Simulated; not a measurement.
# LiZr2Mo: what a guessed cell relaxes into, part 3 of 3

Where does this trial cell of LiZr2Mo go when cell and atoms are let free?

DFT PBE, scalar-relativistic, plane waves, PAW. The steps go on from the part before.

## Step 7: Results

The summary covers parts 1 to 3. Changes of volume or cell count from the first structure of part 1.

```
                              quantity                                                                       value
symmetry at the end (tolerance 0.05 Å)                                                 space group P-6m2 (No. 187)
                     conventional cell  a = 3.225 Å, b = 3.225 Å, c = 9.496 Å, α = 90.00°, β = 90.00°, γ = 120.00°
                                volume                                                               21.38 Å³/atom
              energy over the elements                                                               +0.29 eV/atom
                       gap on the mesh                                                                none (metal)
```

What this shows: The space group P-6m2 (No. 187) is kept, and the volume per atom grows by 62.2 % from the first guess. With a positive formation energy it can't be a ground state. No finished test with a distortion of lower symmetry is shown, so the end may be a saddle point. Other magnetic orders were not searched.

Timing: 5 of the runs behind this (inputs of 4 atoms) needed 2.7 s to 2.2 min of wall time each (median 45 s), on one thread of Arm Neoverse V1. Among them: PBE single point (2 runs), 2.7 to 13 s each; PBE cell relaxation (2 runs), 2 to 2.2 min each. This isn't a like-for-like benchmark. The hosts were shared, so the times are rough. The program was a development build.
